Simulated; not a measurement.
# MoS₂: a line through a two-coordinate scan, part 2 of 2

One line of a two-coordinate grid on MoS₂ (R3m, No. 160; 9 atoms in the cell): opening across the cut is varied, at slide along a1 − a2 (3.153 Å) = 0.167.

DFT PBE+D3(BJ), scalar-relativistic, plane waves, PAW. The steps go on from the part before.

## (6) Grid point (0.167, 0.40 Å)

The input, input.yaml:

```yaml
crystal:
  lattice:
    - [-1.5765748091, -2.7307076713, 0.0]
    - [1.5765748091, -2.7307076713, 0.0]
    - [-0.5255249364, 0.0, 18.3936700547]
  atoms:
    - { symbol: Mo, position: [0.8641259496, 1.1358740504, 0.8152443023] }
    - { symbol: Mo, position: [0.3061541039, 0.3605125628, 0.1630753768] }
    - { symbol: Mo, position: [0.5851400267, 0.7481933066, 0.4891598396] }
    - { symbol: S, position: [0.9043126594, 1.0956873406, 0.5741240439] }
    - { symbol: S, position: [0.1832985822, 0.4833680844, 0.9002085066] }
    - { symbol: S, position: [0.6253267365, 0.7080065968, 0.2480395811] }
    - { symbol: S, position: [0.9326479161, 1.0673520839, 0.4041125032] }
    - { symbol: S, position: [0.211633839, 0.4550328277, 0.730196966] }
    - { symbol: S, position: [0.6536619933, 0.6796713401, 0.0780280404] }
basis:
  ecutwfc: 420
kpoints:
  mp_grid: { grid: [10, 10, 2] }
hamiltonian:
  xc: pbe
  pseudopotentials: { kind: paw, paw: { folder: soft_1 } }
  dispersion: d3bj
scf:
  occupations: { method: gaussian, width: 0.05 }
output:
  forces: true
  stress: true
  eigenvalues: true
```

Run with:

```sh
$ dft run input.yaml --threads 2 --pin off --max-ram 4096MiB --backend cpu --events-out ev --progress --plain --runs-dir out
```

Output, cut to the lines that bear on the results:

```text
Warning: RAYON_NUM_THREADS=2 ignored (pool sized by the plan → 2); use --threads N
[...]
Pseudopotentials: kind: paw
Pseudopotential: Mo, paw, valence charge 14, recommended cutoff 420 eV (normal), <dir>
Pseudopotential: S, paw, valence charge 6, recommended cutoff 420 eV (normal), <dir>
Functional definition: PBE
[...]
Crystal: 9 atoms, lattice volume = 158.376 Å³
Basis set: ecut = 420 eV, 3059 PW (Γ), exchange–correlation on 48×48×250 points (8 copies of the dense FFT grid, shifted against one another)
Bands: 48, of which v1, the nominal top of the filled ones, is band 39 counted from 1 (38 counted from 0)
Symmetry: 1 space group operations
Space group: P1 (ITA 1), of the structure as read, at distance tolerance 5.4e-5 Å
k-points: 104 of 200 (time reversal used)
[...]
SCF iter   1: F=—  HF=-20294.493860 eV  |F-HF|=—  |Δ(HF+E_count)|=         —  Δρ=6.09e-2  dr2=7.43e0  ethr=3.10e-3  ⟨swp⟩=10.5  Hψ=25012  notcnv=0
[...]
SCF iter   8: F=-20292.218311 eV  HF=-20292.218311 eV  |F-HF|=4.45e-8  |Δ(HF+E_count)|=   3.09e-6  Δρ=5.45e-6  dr2=7.89e-8  ethr=1.28e-10  ⟨swp⟩=12.2  Hψ=28320  notcnv=0
[...]
SCF converged after 8 iterations
Free energy (F): -20292.218311 eV
[...]
E sigma→0 (E₀):  -20292.218311 eV
Fermi energy:    11.637302 eV
[...]
--- Forces (eV/Å), atoms counted from 1 ---
  atom   1  Mo    -0.00500495    -0.00276067    -0.01068349
  atom   2  Mo     0.00506549     0.00279769    -0.00862724
  atom   3  Mo     0.00003264     0.00000630     0.00381451
  atom   4  S     -0.00002078     0.00001528    -0.00236656
  atom   5  S     -0.02411950    -0.01560986     0.10090362
  atom   6  S     -0.00175432     0.00012690     0.00678066
  atom   7  S     -0.00000518    -0.00000504    -0.00136822
  atom   8  S     -0.00120089     0.00040986     0.00013220
[...]
--- Stress (GPa, compression-positive) ---
       -0.062799       0.048170       0.114525
        0.048170      -0.047417       0.067134
        0.114525       0.067134      -0.262904
  P = ⅓ Tr σ = -0.1244 GPa (-1.244 kbar)
--- Band table (eV; the first three rows and the last of 104) ---
[...]
```

Run time: 65 s. Hardware: 2 threads of Arm Neoverse N1, shared host; peak memory 0.76 GiB.

On the map this point reads 0.069 J/m².

## (7) The run at (0.167, 1.00 Å)

The input, input.yaml:

```yaml
crystal:
  lattice:
    - [-1.5765748091, -2.7307076713, 0.0]
    - [1.5765748091, -2.7307076713, 0.0]
    - [-0.5255249364, 0.0, 18.9936700547]
  atoms:
    - { symbol: Mo, position: [0.8684181391, 1.1315818609, 0.7894911656] }
    - { symbol: Mo, position: [0.3070126814, 0.3596539853, 0.1579239118] }
    - { symbol: Mo, position: [0.5877154102, 0.7456179231, 0.4737075387] }
    - { symbol: S, position: [0.9073353719, 1.0926646281, 0.5559877687] }
    - { symbol: S, position: [0.1880381007, 0.4786285659, 0.8717713956] }
    - { symbol: S, position: [0.626632643, 0.7067006903, 0.2402041418] }
    - { symbol: S, position: [0.9347755329, 1.0652244671, 0.3913468028] }
    - { symbol: S, position: [0.2154782617, 0.4511884049, 0.7071304297] }
    - { symbol: S, position: [0.654072804, 0.6792605293, 0.0755631759] }
basis:
  ecutwfc: 420
kpoints:
  mp_grid: { grid: [10, 10, 2] }
hamiltonian:
  xc: pbe
  pseudopotentials: { kind: paw, paw: { folder: soft_1 } }
  dispersion: d3bj
scf:
  occupations: { method: gaussian, width: 0.05 }
output:
  forces: true
  stress: true
  eigenvalues: true
```

Run with:

```sh
$ dft run input.yaml --threads 2 --pin off --max-ram 4096MiB --backend cpu --events-out ev --progress --plain --runs-dir out
```

Output, cut to the lines that bear on the results:

```text
Warning: RAYON_NUM_THREADS=2 ignored (pool sized by the plan → 2); use --threads N
[...]
Pseudopotentials: kind: paw
Pseudopotential: Mo, paw, valence charge 14, recommended cutoff 420 eV (normal), <dir>
Pseudopotential: S, paw, valence charge 6, recommended cutoff 420 eV (normal), <dir>
Functional definition: PBE
[...]
Crystal: 9 atoms, lattice volume = 163.542 Å³
Basis set: ecut = 420 eV, 3155 PW (Γ), exchange–correlation on 48×48×256 points (8 copies of the dense FFT grid, shifted against one another)
Bands: 48, of which v1, the nominal top of the filled ones, is band 39 counted from 1 (38 counted from 0)
Symmetry: 1 space group operations
Space group: P1 (ITA 1), of the structure as read, at distance tolerance 5.5e-5 Å
k-points: 104 of 200 (time reversal used)
[...]
SCF iter   1: F=—  HF=-20294.440590 eV  |F-HF|=—  |Δ(HF+E_count)|=         —  Δρ=5.99e-2  dr2=7.46e0  ethr=3.10e-3  ⟨swp⟩=10.6  Hψ=25169  notcnv=0
[...]
SCF iter  11: F=-20292.149873 eV  HF=-20292.149873 eV  |F-HF|=1.74e-8  |Δ(HF+E_count)|=   1.30e-8  Δρ=3.53e-6  dr2=3.41e-8  ethr=1.28e-10  ⟨swp⟩=12.4  Hψ=24184  notcnv=0
[...]
SCF converged after 11 iterations
Free energy (F): -20292.149873 eV
[...]
E sigma→0 (E₀):  -20292.149873 eV
Fermi energy:    11.123359 eV
[...]
--- Forces (eV/Å), atoms counted from 1 ---
  atom   1  Mo    -0.00104940    -0.00045994    -0.02222118
  atom   2  Mo     0.00067401     0.00051698     0.00111194
  atom   3  Mo     0.00000528     0.00000077     0.00580947
  atom   4  S     -0.00000290     0.00000321    -0.00364578
  atom   5  S     -0.00317586    -0.00215888     0.14313088
  atom   6  S     -0.00027320     0.00001602     0.01017418
  atom   7  S      0.00000007    -0.00000146    -0.00198135
  atom   8  S     -0.00017058     0.00006854    -0.00252768
[...]
--- Stress (GPa, compression-positive) ---
       -0.037792       0.007577       0.018999
        0.007577      -0.035321       0.010964
        0.018999       0.010964      -0.344120
  P = ⅓ Tr σ = -0.1391 GPa (-1.391 kbar)
--- Band table (eV; the first three rows and the last of 104) ---
[...]
```

Wall time 74 s (2 threads of Arm Neoverse N1, shared host); peak memory 0.77 GiB.

That is 0.197 J/m² from the zero.

## (8) The run at (0.167, 2.20 Å)

The input, input.yaml:

```yaml
crystal:
  lattice:
    - [-1.5765748091, -2.7307076713, 0.0]
    - [1.5765748091, -2.7307076713, 0.0]
    - [-0.5255249364, 0.0, 20.1936700547]
  atoms:
    - { symbol: Mo, position: [0.8762373335, 1.1237626665, 0.7425759988] }
    - { symbol: Mo, position: [0.3085767746, 0.3580898921, 0.1485393525] }
    - { symbol: Mo, position: [0.5924070541, 0.7409262793, 0.4455576757] }
    - { symbol: S, position: [0.9128419268, 1.0871580732, 0.522948439] }
    - { symbol: S, position: [0.1966722063, 0.4699944604, 0.8199667622] }
    - { symbol: S, position: [0.6290116474, 0.704321686, 0.2259301159] }
    - { symbol: S, position: [0.9386514683, 1.0613485317, 0.3680911904] }
    - { symbol: S, position: [0.2224817477, 0.4441849189, 0.6651095136] }
    - { symbol: S, position: [0.6548211888, 0.6785121445, 0.0710728672] }
basis:
  ecutwfc: 420
kpoints:
  mp_grid: { grid: [10, 10, 2] }
hamiltonian:
  xc: pbe
  pseudopotentials: { kind: paw, paw: { folder: soft_1 } }
  dispersion: d3bj
scf:
  occupations: { method: gaussian, width: 0.05 }
output:
  forces: true
  stress: true
  eigenvalues: true
```

Run with:

```sh
$ dft run input.yaml --threads 2 --pin off --max-ram 4096MiB --backend cpu --events-out ev --progress --plain --runs-dir out
```

Output, cut to the lines that bear on the results:

```text
Warning: RAYON_NUM_THREADS=2 ignored (pool sized by the plan → 2); use --threads N
[...]
Pseudopotentials: kind: paw
Pseudopotential: Mo, paw, valence charge 14, recommended cutoff 420 eV (normal), <dir>
Pseudopotential: S, paw, valence charge 6, recommended cutoff 420 eV (normal), <dir>
Functional definition: PBE
[...]
Crystal: 9 atoms, lattice volume = 173.874 Å³
Basis set: ecut = 420 eV, 3355 PW (Γ), exchange–correlation on 48×48×288 points (8 copies of the dense FFT grid, shifted against one another)
Bands: 48, of which v1, the nominal top of the filled ones, is band 39 counted from 1 (38 counted from 0)
Symmetry: 1 space group operations
Space group: P1 (ITA 1), of the structure as read, at distance tolerance 5.6e-5 Å
k-points: 104 of 200 (time reversal used)
[...]
SCF iter   1: F=—  HF=-20294.348068 eV  |F-HF|=—  |Δ(HF+E_count)|=         —  Δρ=5.81e-2  dr2=7.48e0  ethr=3.10e-3  ⟨swp⟩=10.5  Hψ=25814  notcnv=0
[...]
SCF iter  11: F=-20292.046803 eV  HF=-20292.046803 eV  |F-HF|=1.24e-7  |Δ(HF+E_count)|=   6.90e-7  Δρ=5.84e-6  dr2=7.94e-8  ethr=1.28e-10  ⟨swp⟩=12.5  Hψ=28890  notcnv=0
[...]
SCF converged after 11 iterations
Free energy (F): -20292.046803 eV
[...]
E sigma→0 (E₀):  -20292.046803 eV
Fermi energy:    10.189706 eV
[...]
--- Forces (eV/Å), atoms counted from 1 ---
  atom   1  Mo    -0.00002945    -0.00001243    -0.04078386
  atom   2  Mo     0.00001205     0.00001123     0.02137842
  atom   3  Mo     0.00000022    -0.00000184     0.00738127
  atom   4  S     -0.00000126     0.00000114    -0.00488446
  atom   5  S      0.00004130     0.00001703     0.10656077
  atom   6  S     -0.00000849     0.00000140     0.01332503
  atom   7  S      0.00000127     0.00000074    -0.00226006
  atom   8  S     -0.00000276     0.00000279    -0.00662291
[...]
--- Stress (GPa, compression-positive) ---
        0.037117      -0.000031       0.000011
       -0.000031       0.037080      -0.000007
        0.000011      -0.000007      -0.072449
  P = ⅓ Tr σ = 0.0006 GPa (0.006 kbar)
--- Band table (eV; the first three rows and the last of 104) ---
[...]
```

It took 82 s on 2 threads of Arm Neoverse N1, shared host; peak memory 0.81 GiB.

On the map this point reads 0.388 J/m².

## (9) What came out

The summary covers parts 1 to 2.

| opening across the cut (Å) | step | energy (J/m²) | slope (J/m² per Å) | pressure (GPa) | band gap on the k-mesh (eV) | largest force on an atom (eV/Å) |
| --- | --- | --- | --- | --- | --- | --- |
| −0.25 | 3 | 0.137 | −0.60 | 0.44 | 0.63 | 0.35 |
| 0.00 | 4 | 0.051 | −0.14 | 0.10 | 0.78 | 0.12 |
| 0.40 | 6 | 0.069 | 0.17 | −0.12 | 0.87 | 0.10 |
| 1.00 | 7 | 0.197 | 0.22 | −0.14 | 0.94 | 0.14 |
| 2.20 | 8 | 0.388 | 0.10 | 0.00 | 0.99 | 0.11 |

Energies count from the perfect crystal. Slopes come from the forces (and the stress, where the cell changes), not from differences of energies.

```csv
run,outcome
"step 5, run with hubbard.sites [{species: Mo, l: d, u_eff: 5.0}], hubbard.double_counting fll, ecutwfc left out (against step 4)",+2.06 eV/atom; the gap on the mesh goes from 0.77 to 0.91 eV
```

What this shows: The lowest point computed on the line is at 0.00 Å, 0.051 J/m² from the zero. The highest point computed, at 2.20 Å, lies 0.338 J/m² above the lowest. This is one cut through a surface in two coordinates; the map's lowest point lies off it.
